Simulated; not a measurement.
**Au, Au65 defect cell: relaxing cell and atoms, single point and relaxing the atoms**

Aim: for Au, Au65 defect cell, 4 runs in a chain (relaxing cell and atoms, single point and relaxing the atoms).

Method: DFT PBE, scalar-relativistic, plane waves, PAW.

**Experimental background.**

From “Mechanisms for carbon adsorption on Au(110)-(2*1): A work function analysis”, 2018, arxiv:1805.06931, for a bulk crystal of Au at 298 K: lattice constant a 4.078 Å.

The runs below are set against these values where they give the same quantity.

## 1. The structure to begin with

It takes space group Fm-3m (No. 225, cubic). The conventional cell has a = 4.158 Å, b = 4.158 Å, c = 4.158 Å, α = 90.00°, β = 90.00°, γ = 90.00°. Au (site symmetry m-3m) is surrounded by 12 Au at 2.94 Å.

Structure file:

```cif
data_structure
_symmetry_space_group_name_H-M 'Fm-3m'
_symmetry_Int_Tables_number 225
_cell_length_a 4.1580
_cell_length_b 4.1580
_cell_length_c 4.1580
_cell_angle_alpha 90.000
_cell_angle_beta 90.000
_cell_angle_gamma 90.000
_cell_volume 71.89
loop_
_atom_site_label
_atom_site_type_symbol
_atom_site_symmetry_multiplicity
_atom_site_Wyckoff_symbol
_atom_site_fract_x
_atom_site_fract_y
_atom_site_fract_z
_atom_site_occupancy
Au1 Au 4 a 0.00000 0.00000 0.00000 1
```

## 2. Relaxing cell and atoms: Au, no spin

input.yaml

```yaml
crystal:
  lattice:
    - [0.0, 2.079, 2.079]
    - [2.079, 0.0, 2.079]
    - [2.079, 2.079, 0.0]
  atoms:
    - { symbol: Au, position: [0.0, 0.0, 0.0] }
scf:
  occupations: { method: methfessel_paxton, width: 0.1 }
output:
  forces: true
  stress: true
  eigenvalues: true
hamiltonian:
  xc: pbe
kpoints:
  mp_grid: { grid: [20, 20, 20] }
relax:
  f_tol: 0.005
  adjacent_minimum: "off"
  cell: { stress_tol: 0.02 }
```

Command:

```sh
$ dft run input.yaml --threads 8 --pin off --max-ram 24576MiB --backend cpu --events-out ev --progress --plain --runs-dir out
```

The log of the run, cut to the lines that bear on the results:

```text
Warning: RAYON_NUM_THREADS=8 ignored (pool sized by the plan → 8); use --threads N
[...]
Pseudopotentials: kind: paw
Pseudopotential: Au, paw, valence charge 19, recommended cutoff 420 eV (normal), Au.paw
Functional definition: PBE
[...]
Crystal: 1 atoms, lattice volume = 17.972 Å³
Basis set: ecut = 420 eV, 339 PW (Γ), exchange–correlation on 40×40×40 points (8 copies of the dense FFT grid, shifted against one another)
Bands: 14, of which v1, the nominal top of the filled ones, is band 10 counted from 1 (9 counted from 0)
Symmetry: 48 space group operations
Space group: Fm-3m (ITA 225), of the structure as read, at distance tolerance 2.6e-5 Å
k-points: 256 of 8000
[...]
--- Stress (GPa, compression-positive) ---
        0.004491       0.000000      -0.000000
       -0.000000       0.004491       0.000000
       -0.000000       0.000000       0.004491
  P = ⅓ Tr σ = 0.0045 GPa (0.045 kbar)
--- Band table (eV; the first three rows and the last of 256) ---
  k-point 0: bands = ["-86.0464", "-37.4135", "-37.4135", "-37.4135", "9.8920", "14.7974", "14.7974", "14.7974", "16.1813", "16.1813", "33.7431", "37.4403", "37.4403", "37.4403"]
[...]
--- Relaxed structure (1 steps of the walk, 1 accepted, 1 SCFs on fresh bases) ---
  F+E_penalty+E_count = -13149.32878095 eV   max|allowed force component| = 0.000e0 eV/Å   (the final SCF, on the basis selected at the relaxed cell)
  cell:  # Å, volume = 17.9719 Å³
    - [0.0, 2.079, 2.079]
    - [2.079, 0.0, 2.079]
    - [2.079, 2.079, 0.0]
  atoms:
    - { symbol: Au, position: [0.0, 0.0, 0.0] }
```

Run time: 2 s. Hardware: 8 threads of Intel Xeon Platinum 8488C (Sapphire Rapids), shared host; peak memory 0.41 GiB.

Step by step:

| step | E - E(step 1) (eV/cell) | largest force component (eV/Å) | pressure (GPa) | volume (Å³) |
| --- | --- | --- | --- | --- |
| 1 | 0.0000 | 0.0000 | 0.00 | 17.97 |
| 2 | 0.0000 | 0.0000 | 0.00 | 17.97 |

Step 1 is the start. Step 2 repeats the geometry before it on a plane-wave basis chosen anew for that cell, so its energy need not be comparable with the rows above.

Lengths and angles in the start's conventional setting:

|  | before | after | change |
| --- | --- | --- | --- |
| a (Å) | 4.158 | 4.158 | 0.0 % |
| b (Å) | 4.158 | 4.158 | 0.0 % |
| c (Å) | 4.158 | 4.158 | 0.0 % |
| volume (Å³/atom) | 17.97 | 17.97 | 0.0 % |
| shortest distance (Å) | 2.940 | 2.940 | 0.0 % |
| space group (0.01 Å) | Fm-3m | Fm-3m | same |

The run keeps the 48 symmetry operations of the start, so it could not have lowered the symmetry.

## 3. Single point

It takes the final geometry of step 2: a supercell is built.

input.yaml

```yaml
crystal:
  lattice:
    - [0.0, 8.316, 8.316]
    - [8.316, 0.0, 8.316]
    - [8.316, 8.316, 0.0]
  atoms:
    - { symbol: Au, position: [0.0, 0.0, 0.0] }
    - { symbol: Au, position: [0.0, 0.0, 0.25] }
    - { symbol: Au, position: [0.0, 0.0, 0.5] }
    - { symbol: Au, position: [0.0, 0.0, 0.75] }
    - { symbol: Au, position: [0.0, 0.25, 0.0] }
    - { symbol: Au, position: [0.0, 0.25, 0.25] }
    - { symbol: Au, position: [0.0, 0.25, 0.5] }
    - { symbol: Au, position: [0.0, 0.25, 0.75] }
    - { symbol: Au, position: [0.0, 0.5, 0.0] }
    - { symbol: Au, position: [0.0, 0.5, 0.25] }
    - { symbol: Au, position: [0.0, 0.5, 0.5] }
    - { symbol: Au, position: [0.0, 0.5, 0.75] }
    - { symbol: Au, position: [0.0, 0.75, 0.0] }
    - { symbol: Au, position: [0.0, 0.75, 0.25] }
    - { symbol: Au, position: [0.0, 0.75, 0.5] }
    - { symbol: Au, position: [0.0, 0.75, 0.75] }
    - { symbol: Au, position: [0.25, 0.0, 0.0] }
    - { symbol: Au, position: [0.25, 0.0, 0.25] }
    - { symbol: Au, position: [0.25, 0.0, 0.5] }
    - { symbol: Au, position: [0.25, 0.0, 0.75] }
    - { symbol: Au, position: [0.25, 0.25, 0.0] }
    - { symbol: Au, position: [0.25, 0.25, 0.25] }
    - { symbol: Au, position: [0.25, 0.25, 0.5] }
    - { symbol: Au, position: [0.25, 0.25, 0.75] }
    - { symbol: Au, position: [0.25, 0.5, 0.0] }
    - { symbol: Au, position: [0.25, 0.5, 0.25] }
    - { symbol: Au, position: [0.25, 0.5, 0.5] }
    - { symbol: Au, position: [0.25, 0.5, 0.75] }
    - { symbol: Au, position: [0.25, 0.75, 0.0] }
    - { symbol: Au, position: [0.25, 0.75, 0.25] }
    - { symbol: Au, position: [0.25, 0.75, 0.5] }
    - { symbol: Au, position: [0.25, 0.75, 0.75] }
    - { symbol: Au, position: [0.5, 0.0, 0.0] }
    - { symbol: Au, position: [0.5, 0.0, 0.25] }
    - { symbol: Au, position: [0.5, 0.0, 0.5] }
    - { symbol: Au, position: [0.5, 0.0, 0.75] }
    - { symbol: Au, position: [0.5, 0.25, 0.0] }
    - { symbol: Au, position: [0.5, 0.25, 0.25] }
    - { symbol: Au, position: [0.5, 0.25, 0.5] }
    - { symbol: Au, position: [0.5, 0.25, 0.75] }
    - { symbol: Au, position: [0.5, 0.5, 0.0] }
    - { symbol: Au, position: [0.5, 0.5, 0.25] }
    - { symbol: Au, position: [0.5, 0.5, 0.5] }
    - { symbol: Au, position: [0.5, 0.5, 0.75] }
    - { symbol: Au, position: [0.5, 0.75, 0.0] }
    - { symbol: Au, position: [0.5, 0.75, 0.25] }
    - { symbol: Au, position: [0.5, 0.75, 0.5] }
    - { symbol: Au, position: [0.5, 0.75, 0.75] }
    - { symbol: Au, position: [0.75, 0.0, 0.0] }
    - { symbol: Au, position: [0.75, 0.0, 0.25] }
    - { symbol: Au, position: [0.75, 0.0, 0.5] }
    - { symbol: Au, position: [0.75, 0.0, 0.75] }
    - { symbol: Au, position: [0.75, 0.25, 0.0] }
    - { symbol: Au, position: [0.75, 0.25, 0.25] }
    - { symbol: Au, position: [0.75, 0.25, 0.5] }
    - { symbol: Au, position: [0.75, 0.25, 0.75] }
    - { symbol: Au, position: [0.75, 0.5, 0.0] }
    - { symbol: Au, position: [0.75, 0.5, 0.25] }
    - { symbol: Au, position: [0.75, 0.5, 0.5] }
    - { symbol: Au, position: [0.75, 0.5, 0.75] }
    - { symbol: Au, position: [0.75, 0.75, 0.0] }
    - { symbol: Au, position: [0.75, 0.75, 0.25] }
    - { symbol: Au, position: [0.75, 0.75, 0.5] }
    - { symbol: Au, position: [0.75, 0.75, 0.75] }
scf:
  occupations: { method: methfessel_paxton, width: 0.1 }
output:
  forces: true
  stress: true
  eigenvalues: true
hamiltonian:
  xc: pbe
kpoints:
  mp_grid: { grid: [4, 4, 4] }
```

Command:

```sh
$ dft run input.yaml --threads 8 --pin off --max-ram 24576MiB --backend cpu --events-out ev --progress --plain --runs-dir out
```

The log of the run, cut to the lines that bear on the results:

```text
Warning: RAYON_NUM_THREADS=8 ignored (pool sized by the plan → 8); use --threads N
[...]
[... 3 set-up lines as earlier in the session ...]
[...]
Crystal: 64 atoms, lattice volume = 1150.200 Å³
Basis set: ecut = 420 eV, 22419 PW (Γ), exchange–correlation on 160×160×160 points (8 copies of the dense FFT grid, shifted against one another)
[...]
  atom   5  Au     0.00000000    -0.00000000    -0.00000000
  atom   6  Au     0.00000000     0.00000000     0.00000000
  atom   7  Au     0.00000000    -0.00000000     0.00000000
  atom   8  Au     0.00000000     0.00000000     0.00000000
[...]
--- Stress (GPa, compression-positive) ---
       -0.011606      -0.000000      -0.000000
        0.000000      -0.011606      -0.000000
        0.000000      -0.000000      -0.011606
  P = ⅓ Tr σ = -0.0116 GPa (-0.116 kbar)
--- Band table (eV; the first three rows and the last of 8) ---
[...]
```

It took 75 s on 8 threads of Intel Xeon Platinum 8488C (Sapphire Rapids), shared host; peak memory 16 GiB.

[end of part 1 of 2]
